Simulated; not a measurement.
# The series with 63 electrons, Eu to Ts⁵⁴⁺

An exercise on one series of results from a longer session: the logs are not shown, and one member is left open.

The numbers are computed with a radial shooting solver on a logarithmic mesh, Libxc functionals (Dirac Kohn-Sham, PBE, spin-unpolarised, spherical densities, finite nucleus; open shells fill j = l - 1/2 first), except any that are marked as measured or tabulated.

## The system

| Quantity | Value |
| --- | --- |
| electrons | 63 |
| ions | Eu, Dy³⁺, Tm⁶⁺, Hf⁹⁺, Re¹²⁺, Pt¹⁵⁺, Tl¹⁸⁺, Po²¹⁺, Fr²⁴⁺, Th²⁷⁺, Np³⁰⁺, Cm³³⁺, Es³⁶⁺, No³⁹⁺, Db⁴²⁺, Hs⁴⁵⁺, Rg⁴⁸⁺, Fl⁵¹⁺, Ts⁵⁴⁺ |
| configuration | [Xe] 4f7 6s2 |

The first run:

Settings of this run:

```text
Z 63
configuration [Xe] 4f7 6s2
relativity Dirac
functional pbe,pbe
spin unpolarised
j_filling energy
nucleus finite rms 5.1115 fm
c 137.035999084
```

Started as:

```console
$ python run_ks.py task.json out
```

All runs below come from this command, one after another.

Among the steps run: Eu.

One of the session's tables, all rows but one given; the rest of the session is left out.

It belongs to the step «Eu». From the orbitals of this run (lengths in bohr):

```
level     <r>  outermost maximum (interpolated)  90 % within  nodes
4d3/2       ?                                 ?            ?      ?
4d5/2  0.6589                             0.577        0.991      1
5s1/2   1.383                              1.23         2.00      4
5p1/2   1.563                              1.35         2.30      3
5p3/2   1.664                              1.43         2.45      3
6s1/2   4.271                              3.63         6.32      5
4f5/2  0.9717                             0.590         1.71      0
4f7/2  0.9951                             0.596         1.76      0
```

Estimate the missing values for 4d3/2.

As computed: <r>: 0.6484; outermost maximum (interpolated): 0.569; 90 % within: 0.975; nodes: 1. In the column «<r>» it is the lowest.

Cost: 19 timed runs behind this took 0.12 to 2.8 s of wall time each (median 0.12 s), on one thread of Arm Neoverse V2. The hosts were shared, so the times are rough.
